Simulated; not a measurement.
# BeBH (triplet): one geometry, many settings at distance B1–Be2 = 1.426 Å, part 2 of 2

Gaussian basis; the settings change from run to run.

## 6. CCSDT(Q)/B on UHF/cc-pVDZ

Contents of in.yaml:

```yaml
crystal:
  periodic: [false, false, false]
  atoms:
    - {symbol: B, position_ang: [0.000000, 0.000000, 0.078868]}
    - {symbol: Be, position_ang: [0.000000, 0.000000, -1.347132]}
    - {symbol: H, position_ang: [0.000000, 0.000000, 1.268263]}
basis:
  gaussian: {orbitals: cc-pVDZ}
magnetization: {spin_polarized: true, initial_magnetization: 2}
correlation: {method: ccsdt_q_b, electrons: outside_noble_gas}
```

Launch:

```bash
dft run in.yaml --threads 1 --pin off --events-out ev --progress --plain --max-ram 2393MiB
```

Log, cut to the lines that bear on the results:

```text
Functional definition: HF
  name "HF"
  cite "Fock, Z. Phys. 61, 126 (1930) doi:10.1007/BF01340294"
  parent pbe
[...]
567 factors; integrals over basis functions are off by at most 1.4e-7 eV
[...]
mean field -1080.16288865 eV, -39.6952539973 hartree, gradient 4.4e-6 eV, S^2 2.006160; 13 other end points of the search recorded, 0 dependent functions left out
determinant -1080.16288865 eV, -39.6952539973 hartree, with singles and doubles -1082.85434626 eV, -39.7941632398 hartree
determinant -1080.14748015 eV, -39.6946877453 hartree, with singles and doubles -1083.13570885 eV, -39.8045031244 hartree
determinant -1076.45697523 eV, -39.5590641911 hartree, with singles and doubles -1079.53644415 eV, -39.6722325864 hartree
determinant -1075.33204616 eV, -39.5177238101 hartree, with singles and doubles -1078.27186840 eV, -39.6257602847 hartree
determinant -1080.16288865 eV, -39.6952539973 hartree, with singles and doubles -1082.85772479 eV, -39.7942873988 hartree
determinant -1080.14748015 eV, -39.6946877453 hartree, with singles and doubles -1083.13840169 eV, -39.8046020845 hartree
2 core orbitals not correlated: weight in the atoms' cores, before any rotation towards them, 1.000 or more for the frozen orbitals, at most 0.000 for the correlated occupied ones
reference -1080.14748015 eV, -39.6946877453 hartree; 4, 2 occupied and 27, 29 virtual orbitals, 567 factors
second order -2.33929886 eV of doubles, -0.00000000 eV of singles
cycle   1  -2.78574113 eV  change   -4.5e-1 eV  update   6.4e-2
[...]
cycle  20  -3.11372065 eV  change   -3.0e-7 eV  update   3.9e-7
perturbative correction -0.00496036 eV, -0.0001822900 hartree
Total energy: -1083.26616117 eV, -39.8092971588 hartree
```

Run time: 4.8 s. Hardware: 1 thread of Arm Neoverse V1, shared host.

From the report: ⟨S²⟩ of the determinant 2.018 (pure triplet: 2.00); correlation -3.1187 eV; T1 0.035; largest double amplitude 0.06.

## 7. MRCISD+Q(2,5)/cc-pVDZ

in.yaml, as its differences from that of step 6:

```diff
@@ -8,3 +8,3 @@
   gaussian: {orbitals: cc-pVDZ}
-magnetization: {spin_polarized: true, initial_magnetization: 2}
-correlation: {method: ccsdt_q_b, electrons: outside_noble_gas}
+magnetization: {spin_polarized: false, initial_magnetization: 2}
+correlation: {method: fic_mrcisd_q, electrons: outside_noble_gas, active_space: {window: {electrons: 2, orbitals: 5}}}
```

The command is unchanged.

Log, cut to the lines that bear on the results:

```text
Functional definition: HF
  name "HF"
  cite "Fock, Z. Phys. 61, 126 (1930) doi:10.1007/BF01340294"
  parent pbe
[...]
305 factors; integrals over basis functions are off by at most 1.3e-3 eV
[...]
mean field -1080.09684006 eV, -39.6928267563 hartree, gradient 1.5e-6 eV, S^2 2.000000; 7 other end points of the search recorded, 0 dependent functions left out
reference -1080.09684006 eV, -39.6928267563 hartree; 6, 4 occupied and 27, 29 virtual orbitals, 305 factors
state -1080.24838709 eV, -39.6983960071 hartree
contracted CI cycle   1: correlation 0.00000000 eV, 0.0000000000 hartree, residual 1.20e1 eV
contracted CI cycle   2: correlation -2.71682616 eV, -0.0998415198 hartree, residual 1.91e0 eV
contracted CI cycle   3: correlation -2.80264128 eV, -0.1029951675 hartree, residual 5.61e-1 eV
contracted CI cycle   4: correlation -2.81221418 eV, -0.1033469649 hartree, residual 2.26e-1 eV
[...]
contracted CI cycle   5: correlation -2.62840483 eV, -0.0965920961 hartree, residual 7.49e-2 eV
contracted CI cycle   6: correlation -2.62854811 eV, -0.0965973612 hartree, residual 2.53e-2 eV
contracted CI cycle   7: correlation -2.62856574 eV, -0.0965980094 hartree, residual 1.08e-2 eV
contracted CI cycle   8: correlation -2.62856912 eV, -0.0965981335 hartree, residual 4.60e-3 eV
contracted CI cycle   9: correlation -2.62856972 eV, -0.0965981554 hartree, residual 1.68e-3 eV
contracted CI cycle  10: correlation -2.62856979 eV, -0.0965981580 hartree, residual 5.76e-4 eV
state -1080.15178523 eV, -39.6948459539 hartree; corrected -1082.96331667 eV, -39.7981678286 hartree
state -1080.24838709 eV, -39.6983960071 hartree; corrected -1083.27100007 eV, -39.8094749853 hartree
the orbitals are reached from a further start. From the first start the search ends at -1080.15178523 eV, -39.6948459539 hartree
WARN: 1 active orbitals are nearly empty or full. The corrections depend on them more than the energy does, and are more stable in an active space without them
Total energy: -1083.27100007 eV, -39.8094749853 hartree
```

Wall time 1.6 s (1 thread of Arm Neoverse V1, shared host).

From the report: 8 determinants; active occupations 0.99, 0.99, 0.01, 0.01, 0.00. The report marks this result as in doubt.

## 8. CCSDT(Q)/B/def2-mTZVP

Contents of in.yaml:

```yaml
crystal:
  periodic: [false, false, false]
  atoms:
    - {symbol: B, position_ang: [0.000000, 0.000000, 0.078868]}
    - {symbol: Be, position_ang: [0.000000, 0.000000, -1.347132]}
    - {symbol: H, position_ang: [0.000000, 0.000000, 1.268263]}
basis:
  gaussian: {orbitals: def2-mTZVP}
magnetization: {spin_polarized: false, initial_magnetization: 2}
hamiltonian: {xc: {name: PBE}}
correlation: {method: ccsdt_q_b, electrons: valence}
```

Launched as before.

Log, cut to the lines that bear on the results:

```text
Functional definition: PBE
  name "PBE"
  cite "Perdew, Burke & Ernzerhof, Phys. Rev. Lett. 77, 3865 (1996) doi:10.1103/PhysRevLett.77.3865"
  parent pbe
[...]
588 factors; integrals over basis functions are off by at most 1.8e-7 eV
[...]
mean field -1085.50961716 eV, -39.8917426459 hartree, gradient 1.3e-6 eV, S^2 2.000000; 9 other end points of the search recorded, 0 dependent functions left out
[...]
1 core orbitals not correlated: weight in the atoms' cores, before any rotation towards them, 1.000 or more for the frozen orbitals, at most 0.000 for the correlated occupied ones
reference -1079.95937796 eV, -39.6877751172 hartree; 5, 3 occupied and 27, 29 virtual orbitals, 588 factors
second order -2.55662744 eV of doubles, -0.17443296 eV of singles
cycle   1  -3.05242900 eV  change   -3.2e-1 eV  update   5.5e-2
[...]
cycle  19  -3.31095707 eV  change   -4.2e-7 eV  update   6.3e-7
perturbative correction -0.00367967 eV, -0.0001352253 hartree
Total energy: -1083.27401469 eV, -39.8095857705 hartree
```

Run time: 12 s. Hardware: 1 thread of Arm Neoverse V1, shared host.

From the report: correlation -3.3146 eV; T1 0.018; largest double amplitude 0.06. The orbitals are Kohn-Sham ones, so correlation energy and T1 don't compare with those on Hartree-Fock orbitals.

## 9. BCCD/cc-pVDZ

Contents of in.yaml:

```yaml
crystal:
  periodic: [false, false, false]
  atoms:
    - {symbol: B, position_ang: [0.000000, 0.000000, 0.078868]}
    - {symbol: Be, position_ang: [0.000000, 0.000000, -1.347132]}
    - {symbol: H, position_ang: [0.000000, 0.000000, 1.268263]}
basis:
  gaussian: {orbitals: cc-pVDZ}
magnetization: {spin_polarized: true, initial_magnetization: 2}
hamiltonian: {xc: {name: r2SCAN}}
correlation: {method: bccd, electrons: all}
```

Same command.

Log, cut to the lines that bear on the results:

```text
Functional definition: r2SCAN
  name "r2SCAN"
  cite "Furness, Kaplan, Ning, Perdew & Sun, J. Phys. Chem. Lett. 11, 8208 (2020) doi:10.1021/acs.jpclett.0c02405"
  cite "Furness, Kaplan, Ning, Perdew & Sun, J. Phys. Chem. Lett. 11, 9248 (2020) doi:10.1021/acs.jpclett.0c03077"
  parent r2scan
[...]
305 factors; integrals over basis functions are off by at most 1.3e-3 eV
[...]
mean field -1086.73618210 eV, -39.9368180760 hartree, gradient 3.3e-6 eV, S^2 2.019147; 7 other end points of the search recorded, 0 dependent functions left out
reference -1080.02086767 eV, -39.6900348223 hartree; 6, 4 occupied and 27, 29 virtual orbitals, 305 factors
second order -2.53600537 eV of doubles, -0.09007959 eV of singles
cycle   1  -3.04334420 eV  change   -4.2e-1 eV  update   5.2e-2
[...]
cycle  13  -3.20703157 eV  change    6.5e-6 eV  update   8.3e-6
Total energy: -1083.22789923 eV, -39.8078910586 hartree
```

Wall time 5.5 s (1 thread of Arm Neoverse V1, shared host).

From the report: ⟨S²⟩ of the determinant 2.019 (pure triplet: 2.00); correlation -3.2070 eV; largest double amplitude 0.05.

## 10. NEVPT2(4,5)/6-31G

Contents of in.yaml:

```yaml
crystal:
  periodic: [false, false, false]
  atoms:
    - {symbol: B, position_ang: [0.000000, 0.000000, 0.078868]}
    - {symbol: Be, position_ang: [0.000000, 0.000000, -1.347132]}
    - {symbol: H, position_ang: [0.000000, 0.000000, 1.268263]}
basis:
  gaussian: {orbitals: 6-31G}
magnetization: {spin_polarized: false, initial_magnetization: 2}
correlation: {method: sc_nevpt2, electrons: valence, active_space: {window: {electrons: 4, orbitals: 5}}}
scf: {lower_state_search: off}
output: {forces: true}
```

The command is unchanged.

Log, cut to the lines that bear on the results:

```text
Functional definition: HF
  name "HF"
  cite "Fock, Z. Phys. 61, 126 (1930) doi:10.1007/BF01340294"
  parent pbe
[...]
283 factors; integrals over basis functions are off by at most 2.1e-4 eV
[...]
mean field -1079.69036049 eV, -39.6778889074 hartree, gradient 1.8e-6 eV, S^2 2.000000; 0 other end points of the search recorded, 0 dependent functions left out
reference -1079.69036049 eV, -39.6778889074 hartree; 6, 4 occupied and 14, 16 virtual orbitals, 283 factors
state -1080.16356745 eV, -39.6952789426 hartree
state -1080.16356745 eV, -39.6952789426 hartree; corrected -1081.32031654 eV, -39.7377886875 hartree
[...]
Total energy: -1081.32031654 eV, -39.7377886875 hartree
Atom 0 at     0.000000     0.000000     0.078868 Å, force     0.000000     0.000000     9.078512 eV/Å
Atom 1 at     0.000000     0.000000    -1.347132 Å, force    -0.000000    -0.000000    -9.064600 eV/Å
Atom 2 at     0.000000     0.000000     1.268263 Å, force     0.000000    -0.000000    -0.013912 eV/Å
Dipole moment:     0.000000     0.000000    -0.671690 e Å
Checks for a lower state left out: stability, starts, cluster_reference, orbital_swaps, neighbouring_geometries, increment
```

Wall time 0.27 s (1 thread of Arm Neoverse V1, shared host).

From the report: 24 determinants; active occupations 1.97, 1.00, 0.99, 0.03, 0.01.

## 11. All runs side by side

Where basis and cores are those of an earlier FCI/cc-pVDZ run (-1083.2663 eV), and the state is the same kind, the miss against it is given. † marks a result that the program doubts.

```
                                              level         correlated  functions  energy (eV)  from FCI (meV)    time
MRCISD+Q(2,5)/STO-3G (excited root 1 of an average)  outside noble gas         11   -1066.9684                  0.57 s
                                CCSDT on UHF/6-31G*            valence         32   -1083.1306                     4 s
                               CCSD on ROHF/cc-pVDZ                all         33   -1083.2336                     2 s
                               MRCISD+Q(2,7)/STO-3G  outside noble gas         11   -1067.1853                  0.45 s
                          CCSDT(Q)/B on UHF/cc-pVDZ  outside noble gas         33   -1083.2662             0.1   4.8 s
                            MRCISD+Q(2,5)/cc-pVDZ †  outside noble gas         33   -1083.2710            -4.7   1.6 s
            CCSDT(Q)/B/def2-mTZVP (on PBE orbitals)            valence         33   -1083.2740                    12 s
                  BCCD/cc-pVDZ (on r2SCAN orbitals)                all         33   -1083.2279                   5.5 s
                                  NEVPT2(4,5)/6-31G            valence         20   -1081.3203                  0.27 s
```

## 12. Results

What follows sums up all 2 parts.

```
quantity                                          value
    runs                                              9
quickest                      NEVPT2(4,5)/6-31G, 0.27 s
 slowest  CCSDT(Q)/B/def2-mTZVP (on PBE orbitals), 12 s
```

**Reading.** Total energies in different bases, with other cores or another treatment of relativity can't be set against each other. CCSDT(Q)/B/def2-mTZVP (on PBE orbitals) took 43 times as long as NEVPT2(4,5)/6-31G; the jobs differ in more than the method. Among the correlated runs with a miss given, it spans -5 to +0 meV.
